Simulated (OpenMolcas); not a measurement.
# Rh³⁺ among point charges: CASSCF and CASPT2 levels and susceptibility, part 2 of 2

Aim: the splitting of the states of Rh³⁺ in the field of 6 point charges, its lowest levels with spin-orbit coupling and its magnetic susceptibility.

OpenMolcas 26.06; ANO-RCC-VDZP, DKH2, active space 6 electrons in 5 orbitals (4d), orbitals: per spin and parity. Surroundings: 6 point charges of -1.7 e arranged as a trigonal prism (D3h), 2.02 Å from the ion, with a polar angle of 59.9° against the regular 49.1°. The steps go on from the part before.

### 7 CASPT2: IPEA 0.25, imaginary shift 0.1 (closed shells correlated: 4s 4p)

File a.inp:

```
>>> COPY JOB001 $Project.JobIph
&CASPT2
Multistate=5 1 2 3 4 5
NoMult
Frozen=14
IPEA=0.25
Imaginary=0.1
MaxIter=60
WThr=0.0 0.3 0.05
PrWF=0.5
NoMix
>>> COPY JOB002 $Project.JobIph
&CASPT2
Multistate=45 1 2 3 4 5 6 7 8 9 10 11 12 13 14 15 16 17 18 19 20 21 22
23 24 25 26 27 28 29 30 31 32 33 34 35 36 37 38 39 40 41 42 43 44 45
NoMult
Frozen=14
IPEA=0.25
Imaginary=0.1
MaxIter=60
WThr=0.0 0.3 0.05
PrWF=0.5
NoMix
>>> COPY JOB003 $Project.JobIph
&CASPT2
Multistate=50 1 2 3 4 5 6 7 8 9 10 11 12 13 14 15 16 17 18 19 20 21 22
23 24 25 26 27 28 29 30 31 32 33 34 35 36 37 38 39 40 41 42 43 44 45 46
47 48 49 50
NoMult
Frozen=14
IPEA=0.25
Imaginary=0.1
MaxIter=60
WThr=0.0 0.3 0.05
PrWF=0.5
NoMix
```

The log of the run:

```text
Orbital specifications:
      -----------------------

      Symmetry species                           1
                                                 a
      Frozen orbitals                           14
      Inactive orbitals                          4
      Active orbitals                            5
      Secondary orbitals                        20
      Deleted orbitals                           0
      Number of basis functions                 43
Type of calculation                        SS-CASPT2
      Fock operator                              state-specific
      IPEA shift                                 0.25
      Real shift                                 0.00
      Imaginary shift                            0.10
      The input orbitals will be transformed to quasi-canonical
Reference energy:       -4786.5879850307
      E2 (Non-variational):      -0.2808880178
      Shift correction:          -0.0001468331
      E2 (Variational):          -0.2810348509
      Total energy:           -4786.8690198816
      Residual norm:              0.0000007249
      Reference weight:           0.94361
      Contributions to the CASPT2 correlation energy
      Active & Virtual Only:         -0.0905591545
      One Inactive Excited:          -0.1302128619
      Two Inactive Excited:          -0.0601160014
Reference energy:       -4786.5592288577
      E2 (Non-variational):      -0.2788052137
      Shift correction:          -0.0001498816
      E2 (Variational):          -0.2789550953
      Total energy:           -4786.8381839529
      Residual norm:              0.0000004966
      Reference weight:           0.94430
      Contributions to the CASPT2 correlation energy
      Active & Virtual Only:         -0.0892050171
      One Inactive Excited:          -0.1296194569
      Two Inactive Excited:          -0.0599807397
::    CASPT2 Root  1     Total energy:  -4786.86901988
::    CASPT2 Root  2     Total energy:  -4786.83818395
::    CASPT2 Root  3     Total energy:  -4786.83818257
::    CASPT2 Root  4     Total energy:  -4786.83329377
::    CASPT2 Root  5     Total energy:  -4786.83264035
Orbital specifications:
      -----------------------

      Symmetry species                           1
                                                 a
      Frozen orbitals                           14
      Inactive orbitals                          4
      Active orbitals                            5
      Secondary orbitals                        20
      Deleted orbitals                           0
      Number of basis functions                 43
Type of calculation                        SS-CASPT2
      Fock operator                              state-specific
      IPEA shift                                 0.25
      Real shift                                 0.00
      Imaginary shift                            0.10
      The input orbitals will be transformed to quasi-canonical
Reference energy:       -4786.4958119325
      E2 (Non-variational):      -0.2859359925
      Shift correction:          -0.0001492906
      E2 (Variational):          -0.2860852831
      Total energy:           -4786.7818972156
      Residual norm:              0.0000003529
      Reference weight:           0.94247
      Contributions to the CASPT2 correlation energy
      Active & Virtual Only:         -0.0884488287
      One Inactive Excited:          -0.1404331251
      Two Inactive Excited:          -0.0570540387
Reference energy:       -4786.4958119325
      E2 (Non-variational):      -0.2859087019
      Shift correction:          -0.0001499388
      E2 (Variational):          -0.2860586407
      Total energy:           -4786.7818705732
      Residual norm:              0.0000003537
      Reference weight:           0.94243
      Contributions to the CASPT2 correlation energy
      Active & Virtual Only:         -0.0884044085
      One Inactive Excited:          -0.1404502764
      Two Inactive Excited:          -0.0570540170
::    CASPT2 Root  1     Total energy:  -4786.78189722
::    CASPT2 Root  2     Total energy:  -4786.78187057
::    CASPT2 Root  3     Total energy:  -4786.77990204
::    CASPT2 Root  4     Total energy:  -4786.77969583
::    CASPT2 Root  5     Total energy:  -4786.77285479
::    CASPT2 Root  6     Total energy:  -4786.77282406
::    CASPT2 Root  7     Total energy:  -4786.77637252
::    CASPT2 Root  8     Total energy:  -4786.76969537
::    CASPT2 Root  9     Total energy:  -4786.76969000
::    CASPT2 Root 10     Total energy:  -4786.75871405
::    CASPT2 Root 11     Total energy:  -4786.75871407
::    CASPT2 Root 12     Total energy:  -4786.76210090
::    CASPT2 Root 13     Total energy:  -4786.75856630
::    CASPT2 Root 14     Total energy:  -4786.75606148
::    CASPT2 Root 15     Total energy:  -4786.75607003
::    CASPT2 Root 16     Total energy:  -4786.75243195
::    CASPT2 Root 17     Total energy:  -4786.75227690
::    CASPT2 Root 18     Total energy:  -4786.75363345
::    CASPT2 Root 19     Total energy:  -4786.75363252
::    CASPT2 Root 20     Total energy:  -4786.75285728
::    CASPT2 Root 21     Total energy:  -4786.75276714
::    CASPT2 Root 22     Total energy:  -4786.74637667
::    CASPT2 Root 23     Total energy:  -4786.74637512
::    CASPT2 Root 24     Total energy:  -4786.73914634
::    CASPT2 Root 25     Total energy:  -4786.73896857
::    CASPT2 Root 26     Total energy:  -4786.73859773
::    CASPT2 Root 27     Total energy:  -4786.73859355
::    CASPT2 Root 28     Total energy:  -4786.72748809
::    CASPT2 Root 29     Total energy:  -4786.72752923
::    CASPT2 Root 30     Total energy:  -4786.72725008
Orbital specifications:
      -----------------------

      Symmetry species                           1
                                                 a
      Frozen orbitals                           14
      Inactive orbitals                          4
      Active orbitals                            5
      Secondary orbitals                        20
      Deleted orbitals                           0
      Number of basis functions                 43
Type of calculation                        SS-CASPT2
      Fock operator                              state-specific
      IPEA shift                                 0.25
      Real shift                                 0.00
      Imaginary shift                            0.10
      The input orbitals will be transformed to quasi-canonical
Reference energy:       -4786.4577418199
      E2 (Non-variational):      -0.2887935830
      Shift correction:          -0.0001573705
      E2 (Variational):          -0.2889509535
      Total energy:           -4786.7466927733
      Residual norm:              0.0000002304
      Reference weight:           0.94125
      Contributions to the CASPT2 correlation energy
      Active & Virtual Only:         -0.0873836029
      One Inactive Excited:          -0.1469798829
      Two Inactive Excited:          -0.0544300972
Reference energy:       -4786.4577337845
      E2 (Non-variational):      -0.2890361754
      Shift correction:          -0.0001579475
      E2 (Variational):          -0.2891941228
      Total energy:           -4786.7469279073
      Residual norm:              0.0000002308
      Reference weight:           0.94115
      Contributions to the CASPT2 correlation energy
      Active & Virtual Only:         -0.0874046717
      One Inactive Excited:          -0.1472022971
      Two Inactive Excited:          -0.0544292066
::    CASPT2 Root  1     Total energy:  -4786.74669277
::    CASPT2 Root  2     Total energy:  -4786.74692791
::    CASPT2 Root  3     Total energy:  -4786.73713779
::    CASPT2 Root  4     Total energy:  -4786.73468294
::    CASPT2 Root  5     Total energy:  -4786.73470225
::    CASPT2 Root  6     Total energy:  -4786.73282606
::    CASPT2 Root  7     Total energy:  -4786.73264636
::    CASPT2 Root  8     Total energy:  -4786.73012248
::    CASPT2 Root  9     Total energy:  -4786.73021292
::    CASPT2 Root 10     Total energy:  -4786.72352949
::    CASPT2 Root 11     Total energy:  -4786.72340467
::    CASPT2 Root 12     Total energy:  -4786.71815580
::    CASPT2 Root 13     Total energy:  -4786.71815698
::    CASPT2 Root 14     Total energy:  -4786.72162277
::    CASPT2 Root 15     Total energy:  -4786.72157421
::    CASPT2 Root 16     Total energy:  -4786.72454474
::    CASPT2 Root 17     Total energy:  -4786.71082615
::    CASPT2 Root 18     Total energy:  -4786.71056861
::    CASPT2 Root 19     Total energy:  -4786.70978004
::    CASPT2 Root 20     Total energy:  -4786.70978198
::    CASPT2 Root 21     Total energy:  -4786.70590735
::    CASPT2 Root 22     Total energy:  -4786.70631938
::    CASPT2 Root 23     Total energy:  -4786.68962976
::    CASPT2 Root 24     Total energy:  -4786.68960949
::    CASPT2 Root 25     Total energy:  -4786.68642358
::    CASPT2 Root 26     Total energy:  -4786.69444466
::    CASPT2 Root 27     Total energy:  -4786.69246477
::    CASPT2 Root 28     Total energy:  -4786.69228516
::    CASPT2 Root 29     Total energy:  -4786.68996056
::    CASPT2 Root 30     Total energy:  -4786.68995805
```

Time for this run: 7.9 s (1 thread of Intel Xeon Platinum 8488C (Sapphire Rapids), shared host).

SS-CASPT2: lowest energy less the reference's lowest, -0.2810 hartree; reference weights 0.931 to 0.944.

States without spin-orbit coupling:

| state | degeneracy | E (cm-1) | free-ion L (%) |
| --- | --- | --- | --- |
| 5A1 | 1 | 0 | D (100) |
| 5E | 2 | 6768 | D (100) |
| 5E | 2 | 7913 | D (100) |
| 3E | 2 | 19124 | H (81) |
| 3A2 | 1 | 19559 | H (81) |
| 3A1 | 1 | 19604 | H (81) |
| 3A2 | 1 | 20334 | P (53) |
| 3E | 2 | 21109 | H (60) |
| 3E | 2 | 21800 | P (50) |
| 3A1 | 1 | 23466 | G (86) |
| 3E | 2 | 24209 | H (100) |
| 3A2 | 1 | 24242 | H (81) |
| 3E | 2 | 24791 | H (52) |
| 3E | 2 | 25324 | F (76) |
| 3A1 | 1 | 25495 | F (52) |
| 3A2 | 1 | 25515 | F (53) |
| 3E | 2 | 25605 | F (57) |
| 1A2 | 1 | 26796 | I (100) |
| 1A1 | 1 | 26848 | I (100) |
| 3E | 2 | 26917 | P (44) |
| 3E | 2 | 28523 | G (92) |
| 3E | 2 | 28625 | G (83) |
| 1A1 | 1 | 28945 | I (68) |
| 1E | 2 | 29481 | I (68) |

With spin-orbit coupling:

| E (cm-1) | Degeneracy | Label | 2S+1 | g |
| --- | --- | --- | --- | --- |
| 0 | 1 | A1 | 5 |  |
| 83 | 2 | E | 5 | 0.00 0.00 3.97 |
| 320 | 2 | E | 5 | 0.00 0.00 7.94 |
| 5940 | 1 | A1 | 5 |  |
| 5950 | 1 | A2 | 5 |  |
| 6390 | 2 | E | 5 | 0.00 0.00 5.66 |
| 6750 | 2 | E | 5 | 0.00 0.00 11.92 |
| 6920 | 2 | E | 5 | 0.00 0.00 1.78 |
| 7390 | 1 | A2 | 5 |  |
| 7500 | 1 | A1 | 5 |  |
| 7970 | 2 | E | 5 | 0.00 0.00 5.94 |
| 8000 | 1 | A1 | 5 |  |
| 8000 | 1 | A2 | 5 |  |
| 8700 | 2 | E | 5 | 0.00 0.00 4.33 |
| 9270 | 2 | E | 5 | 0.00 0.00 0.28 |
| 9750 | 2 |  | 5 | 0.00 0.00 3.83 |
| 18980 | 1 | A1 | 3 |  |
| 18990 | 1 | A2 | 3 |  |
| 19190 | 2 | E | 3 | 0.00 0.00 8.08 |
| 19410 | 2 | E | 3 | 0.00 0.00 11.83 |
| 19410 | 1 | A1 | 3 |  |
| 19630 | 1 | A1 | 3 |  |
| 19650 | 1 | A2 | 3 |  |
| 19750 | 2 | E | 3 | 0.00 0.00 3.44 |

Powder χT (cm³ K/mol): 0.13 at 2 K, 0.33 at 5 K, 0.65 at 10 K, 1.30 at 20 K, 2.65 at 50 K, 3.29 at 100 K, 3.49 at 150 K, 3.58 at 200 K, 3.63 at 250 K, 3.66 at 300 K.

### 8 The methods side by side

A. CASSCF
B. SS-CASPT2, IPEA 0.25, imaginary shift 0.1 (closed shells correlated: 4s 4p)

| method | ground state | first state of that spin (cm-1) | first gap with spin-orbit (cm-1) | χT at 300 K |
| --- | --- | --- | --- | --- |
| A | 5A1 | 5E 6311 | 77.6 | 3.72 |
| B | 5A1 | 5E 6768 | 82.8 | 3.66 |

### 9 Summary of results

The summary covers parts 1 to 2.

```
                                            quantity                                                                        value
                                              method  SS-CASPT2, IPEA 0.25, imaginary shift 0.1 (closed shells correlated: 4s 4p)
                              spin-free ground state                                              5A1, 1-fold in its orbital part
first state of the same spin within the active space                                                              5E at 6770 cm⁻¹
                                        lowest level                                                                    1-fold A1
                                          next level                                                                    82.8 cm⁻¹
                                         χT at 300 K                                                               3.66 cm³ K/mol
                           effective moment at 300 K                                                                      5.41 μB
```

Cost by method:

| method | time of its own steps | time with the reference |
| --- | --- | --- |
| A. CASSCF | 25 s | 25 s |
| B. SS-CASPT2, IPEA 0.25, imaginary shift 0.1, +4s 4p | 7.9 s | 33 s |

Times are of one thread on a shared host.

What this shows: The spin-free ground state (5A1) comes to 100 % from free-ion D terms and keeps the highest spin of the shell. χT at 300 K is 3.66, against 3.01 cm³ K/mol for the spin alone, so orbital moment adds to it. An active space of the d shell alone favours high spin; real ions in strong fields can be low spin. CASPT2 does not keep the components of a term degenerate, and the means are used. The field of point charges can differ much from that of real complexes. With metal d orbitals alone active, the gaps between spin states are rough; where two lie within a few thousand cm-1, their order is open. Point charges carry no covalency, so the field is a model and not that of real ligands.
